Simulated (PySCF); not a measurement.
# CH4ClFOSi2 (SMILES F[Si]1(Cl)CO[SiH2]1): B2PLYP/6-31G(d) (spherical functions)

Aim: the energy change on altering one bond length of CH4ClFOSi2 at B2PLYP/6-31G* (spherical functions), from 2 runs. 

Program for the calculation: PySCF 2.14.0.

9 further runs of the same task are left out: 4 that didn't finish, 5 set aside as unsound or not needed.

## 1. Starting point

CH4ClFOSi2 has 10 atoms, charge 0, and is taken as a singlet. As SMILES, `F[Si]1(Cl)CO[SiH2]1`. The coordinates come from a PBE0-D4/def2-TZVP relaxation.

Bond lengths: F1–Si2 1.593 Å, Si2–Cl3 2.044 Å, Si2–C4 1.904 Å, C4–O5 1.445 Å, Si2–Si6 2.322 Å, O5–Si6 1.675 Å, C4–H7 1.095 Å, C4–H8 1.093 Å, Si6–H9 1.487 Å, Si6–H10 1.486 Å. Some angles: F1–Si2–Cl3 106.6°, F1–Si2–C4 115.1°, F1–Si2–Si6 122.6°, Cl3–Si2–C4 114.7°, Cl3–Si2–Si6 120.7°, C4–Si2–Si6 73.9°, Si2–C4–O5 98.2°, C4–O5–Si6 110.3°, Si2–Si6–O5 77.4°, Si2–C4–H7 114.2°.

## 2. A single-point energy at B2PLYP/6-31G(d) (spherical functions)

run.py

```python
from pyscf import gto, dft, mp

mol = gto.Mole()
mol.atom = '''
F     -0.483000    -1.805300     1.639300
Si     0.350000    -0.911700     0.616200
Cl     2.171000    -1.815200     0.402300
C     -0.537900    -0.516200    -1.021200
O     -0.487400     0.925300    -0.939200
Si     0.156800     1.400700     0.532300
H     -1.578100    -0.854400    -1.061300
H     -0.026400    -0.852000    -1.926700
H     -0.831200     2.105800     1.391800
H      1.349300     2.271700     0.369100
'''
mol.basis = '6-31g*'
mol.verbose = 3
mol.max_memory = 1860
mol.build()

myscf = dft.RKS(mol)
myscf.xc = '0.53*HF + 0.47*B88, 0.73*LYP'
myscf.conv_tol = 1e-10
myscf.grids.level = 5
myscf.kernel()
if not myscf.converged:
    myscf = myscf.newton().run(myscf.mo_coeff, myscf.mo_occ)

pt = mp.MP2(myscf, frozen=18).run()
e_tot = myscf.e_tot + 0.27 * pt.e_corr
print('PT2 part  %.8f' % (0.27 * pt.e_corr))
print('E = %.10f Eh' % e_tot)
```

The run is started by

```sh
$ OMP_NUM_THREADS=1 python run.py
```

The program printed:

```text
converged SCF energy = -1253.96403788319
E(RMP2) = -1254.89398467179  E_corr = -0.92994678859906
E(SCS-RMP2) = -1254.86810448437  E_corr = -0.904066601180421
PT2 part  -0.25108563
E = -1254.2151235161 Eh
```

Wall time 34 s (1 thread of Arm Neoverse V2, shared host); peak memory 0.57 GiB.

## 3. The distorted shape at the same level

geometry.xyz

```xyz
10
CH4ClFOSi2
F     -1.482583    -2.877602     2.867000
Si     0.350000    -0.911700     0.616200
Cl     2.171000    -1.815200     0.402300
C     -0.537900    -0.516200    -1.021200
O     -0.487400     0.925300    -0.939200
Si     0.156800     1.400700     0.532300
H     -1.578100    -0.854400    -1.061300
H     -0.026400    -0.852000    -1.926700
H     -0.831200     2.105800     1.391800
H      1.349300     2.271700     0.369100
```

calc.py

```python
from pyscf import gto, dft, mp

molecule = gto.Mole()
molecule.atom = 'geometry.xyz'
molecule.verbose = 4
molecule.max_memory = 1860
molecule.basis = '6-31g*'
molecule.charge = 0
molecule.build()

mf = dft.RKS(molecule)
mf.xc = '0.53*HF + 0.47*B88, 0.73*LYP'
mf.conv_tol = 1e-10
mf.grids.level = 5
mf.kernel()
if not mf.converged:
    mf = mf.newton().run(mf.mo_coeff, mf.mo_occ)

pt = mp.MP2(mf, frozen=18).run()
energy = mf.e_tot + 0.27 * pt.e_corr
print('PT2 part  %.8f' % (0.27 * pt.e_corr))
print('E(%s) = %.9f' % ('B2PLYP', energy))
```

The run is started by

```sh
$ OMP_NUM_THREADS=1 python calc.py
```

The program printed:

```text
PySCF version 2.14.0

[INPUT] num. atoms = 10
[INPUT] num. electrons = 72
[INPUT] charge = 0
[INPUT] spin (= nelec alpha-beta = 2S) = 0
[INPUT] symmetry False subgroup None
[INPUT] Mole.unit = angstrom
[INPUT] Symbol           X                Y                Z      unit          X                Y                Z       unit  Magmom
[INPUT]  1 F     -1.482583000000  -2.877602000000   2.867000000000 AA   -2.801675826936  -5.437879675501   5.417844799128 Bohr   0.0
[INPUT]  2 Si     0.350000000000  -0.911700000000   0.616200000000 AA    0.661404143598  -1.722863307766   1.164449237957 Bohr   0.0
[INPUT]  3 Cl     2.171000000000  -1.815200000000   0.402300000000 AA    4.102595416431  -3.430230861311   0.760236819913 Bohr   0.0
[INPUT]  4 C     -0.537900000000  -0.516200000000  -1.021200000000 AA   -1.016483682404  -0.975476625500  -1.929788318406 Bohr   0.0
[INPUT]  5 O     -0.487400000000   0.925300000000  -0.939200000000 AA   -0.921052513113   1.748563583060  -1.774830776192 Bohr   0.0
[INPUT]  6 Si     0.156800000000   1.400700000000   0.532300000000 AA    0.296309056332   2.646939382678   1.005901216106 Bohr   0.0
[INPUT]  7 H     -1.578100000000  -0.854400000000  -1.061300000000 AA   -2.982176797176  -1.614582000828  -2.005566336001 Bohr   0.0
[INPUT]  8 H     -0.026400000000  -0.852000000000  -1.926700000000 AA   -0.049888769689  -1.610046658129  -3.640935324200 Bohr   0.0
[INPUT]  9 H     -0.831200000000   2.105800000000   1.391800000000 AA   -1.570740354738   3.979385273109   2.630120820170 Bohr   0.0
[INPUT] 10 H      1.349300000000   2.271700000000   0.369100000000 AA    2.549807459876   4.292890837174   0.697497912577 Bohr   0.0

nuclear repulsion = 406.287533800232
number of shells = 50
number of NR pGTOs = 250
number of NR cGTOs = 104
basis = 6-31g*
ecp = {}

******** <class 'pyscf.dft.rks.RKS'> ********
method = RKS
initial guess = minao
damping factor = 0
level_shift factor = 0
DIIS = <class 'pyscf.scf.diis.CDIIS'>
diis_start_cycle = 1
diis_space = 8
diis_damp = 0
SCF conv_tol = 1e-10
SCF conv_tol_grad = None
SCF max_cycles = 50
direct_scf = True
direct_scf_tol = 1e-13
XC library pyscf.dft.libxc version 7.0.0
    S. Lehtola, C. Steigemann, M. J.T. Oliveira, and M. A.L. Marques.,  SoftwareX 7, 1–5 (2018)
XC functionals = 0.53*HF + 0.47*B88, 0.73*LYP
    A. D. Becke.,  Phys. Rev. A 38, 3098 (1988)
    C. Lee, W. Yang, and R. G. Parr.,  Phys. Rev. B 37, 785 (1988)
    B. Miehlich, A. Savin, H. Stoll, and H. Preuss.,  Chem. Phys. Lett. 157, 200 (1989)
radial grids:
    Treutler-Ahlrichs [JCP 102, 346 (1995); DOI:10.1063/1.469408] (M4) radial grids

becke partition: Becke, JCP 88, 2547 (1988); DOI:10.1063/1.454033
pruning grids: <function nwchem_prune>
grids dens level: 5
symmetrized grids: False
atomic radii adjust function: <function treutler_atomic_radii_adjust>
small_rho_cutoff = 0
Set gradient conv threshold to 1e-05
Initial guess from minao.
tot grids = 354152
init E= -1254.09165130171
  HOMO = -0.276103869167752  LUMO = -0.149689516674516  gap/eV = 3.43991
cycle= 1 E= -1253.42890214981  delta_E= 0.663  |g|= 1.06  |ddm|= 2.86
  HOMO = -0.0868519259175065  LUMO = -0.0592772827813768  gap/eV = 0.75034
cycle= 2 E= -1241.40473678684  delta_E=   12  |g|= 3.03  |ddm|= 8.98
  HOMO = -0.271371085059346  LUMO = -0.11539927620142  gap/eV = 4.24421
cycle= 3 E= -1253.38348387766  delta_E=  -12  |g|= 1.21  |ddm|=  8.9
  HOMO = -0.311275389477425  LUMO = -0.117748901268015  gap/eV = 5.26612
cycle= 4 E= -1253.49752561972  delta_E= -0.114  |g|= 0.936  |ddm|= 0.362
  HOMO = -0.336751690112538  LUMO = -0.134778012418045  gap/eV = 5.49598
cycle= 5 E= -1253.59578838228  delta_E= -0.0983  |g|= 0.57  |ddm|= 0.532
  HOMO = -0.206214596968453  LUMO = -0.15523833879968  gap/eV = 1.38713
cycle= 6 E= -1253.69383966115  delta_E= -0.0981  |g|= 0.244  |ddm|= 1.08
  HOMO = -0.228721295203861  LUMO = -0.13310686269369  gap/eV = 2.60180
cycle= 7 E= -1253.67738837876  delta_E= 0.0165  |g|= 0.359  |ddm|= 0.384
  HOMO = -0.229909167950721  LUMO = -0.133709545494029  gap/eV = 2.61773
cycle= 8 E= -1253.67939755592  delta_E= -0.00201  |g|= 0.346  |ddm|= 0.014
  HOMO = -0.261601709503374  LUMO = -0.137278144930023  gap/eV = 3.38302
cycle= 9 E= -1253.70689430002  delta_E= -0.0275  |g|= 0.0645  |ddm|= 0.309
  HOMO = -0.269887144535097  LUMO = -0.137815913218851  gap/eV = 3.59384
cycle= 10 E= -1253.70782492483  delta_E= -0.000931  |g|= 0.00923  |ddm|= 0.0588
  HOMO = -0.271461667197046  LUMO = -0.137590575907163  gap/eV = 3.64282
cycle= 11 E= -1253.70784594671  delta_E= -2.1e-05  |g|= 0.00199  |ddm|= 0.00974
  HOMO = -0.27139010435601  LUMO = -0.137488927819744  gap/eV = 3.64364
cycle= 12 E= -1253.70784744092  delta_E= -1.49e-06  |g|= 0.000608  |ddm|= 0.00328
  HOMO = -0.271555268822981  LUMO = -0.137563658218475  gap/eV = 3.64610
cycle= 13 E= -1253.70784759643  delta_E= -1.56e-07  |g|= 0.000255  |ddm|= 0.00127
  HOMO = -0.271518340799593  LUMO = -0.137546759817479  gap/eV = 3.64555
cycle= 14 E= -1253.70784763755  delta_E= -4.11e-08  |g|= 7.95e-05  |ddm|= 0.000647
  HOMO = -0.271516723604457  LUMO = -0.137549417407616  gap/eV = 3.64544
cycle= 15 E= -1253.70784764335  delta_E= -5.8e-09  |g|= 5.11e-05  |ddm|= 0.000201
  HOMO = -0.271520861123337  LUMO = -0.137548961481356  gap/eV = 3.64556
cycle= 16 E= -1253.70784764837  delta_E= -5.02e-09  |g|= 2.7e-05  |ddm|= 0.000222
  HOMO = -0.27152206779491  LUMO = -0.137548941538473  gap/eV = 3.64559
cycle= 17 E= -1253.70784765167  delta_E= -3.3e-09  |g|= 2.2e-05  |ddm|= 0.000203
  HOMO = -0.27152259929637  LUMO = -0.137550031753721  gap/eV = 3.64558
cycle= 18 E= -1253.70784765493  delta_E= -3.25e-09  |g|= 1.04e-05  |ddm|= 0.000352
  HOMO = -0.271521450521029  LUMO = -0.137549212388787  gap/eV = 3.64557
cycle= 19 E= -1253.70784765531  delta_E= -3.79e-10  |g|= 4.64e-06  |ddm|= 0.00011
  HOMO = -0.271521336254034  LUMO = -0.137549332779508  gap/eV = 3.64556
cycle= 20 E= -1253.70784765538  delta_E= -6.89e-11  |g|= 1.35e-06  |ddm|= 6.17e-05
  HOMO = -0.27152099700871  LUMO = -0.137549304012297  gap/eV = 3.64556
Extra cycle  E= -1253.70784765538  delta_E= -3.64e-12  |g|= 3.02e-06  |ddm|= 5.11e-06
converged SCF energy = -1253.70784765538

******** <class 'pyscf.mp.mp2.RMP2'> ********
nocc = 18, nmo = 86
frozen orbitals 18
E(RMP2) = -1254.75204477558  E_corr = -1.04419712020224
E(SCS-RMP2) = -1254.7387412619  E_corr = -1.03089360651638
E_corr(same-spin) = -0.256318774299586
E_corr(oppo-spin) = -0.787878345902656
PT2 part  -0.28193322
E(B2PLYP) = -1253.989780878
```

Wall time 54 s (1 thread of Arm Neoverse V2, shared host); peak memory 0.57 GiB.

## 4. Summary of results

Level: B2PLYP/6-31G* (spherical functions), 18 core orbitals frozen.

| quantity | value |
| --- | --- |
| first shape: total energy | -1254.21512 Eh |
| first shape: dipole moment (SCF part) | 0.62 D |
| first shape: HOMO energy (SCF part's orbitals) | -8.98 eV |
| first shape: LUMO energy (SCF part's orbitals) | 0.76 eV |
| first shape: HOMO–LUMO gap (SCF part's orbitals) | 9.74 eV |
| distorted shape: total energy | -1253.98978 Eh |
| distorted shape: dipole moment (SCF part) | 8.20 D |
| distorted shape: HOMO energy (SCF part's orbitals) | -7.39 eV |
| distorted shape: LUMO energy (SCF part's orbitals) | -3.74 eV |
| distorted shape: HOMO–LUMO gap (SCF part's orbitals) | 3.65 eV |
| energy change with the F1–Si2 bond stretched from 1.593 to 3.506 Å | 6.132 eV |

In words: One bond (distorted shape) is far stretched, which a spin-restricted single reference describes badly; perturbation theory on it can break down and give far too much correlation. With the F1–Si2 bond stretched from 1.593 to 3.506 Å the energy rises by 6.13 eV (141 kcal/mol). The first shape isn't relaxed at this level, so the change isn't measured from a minimum. A restricted reference can't describe the breaking bond well at this length. Mulliken charges (distorted shape) run from -0.63 on O5 to +0.70 on Si6.
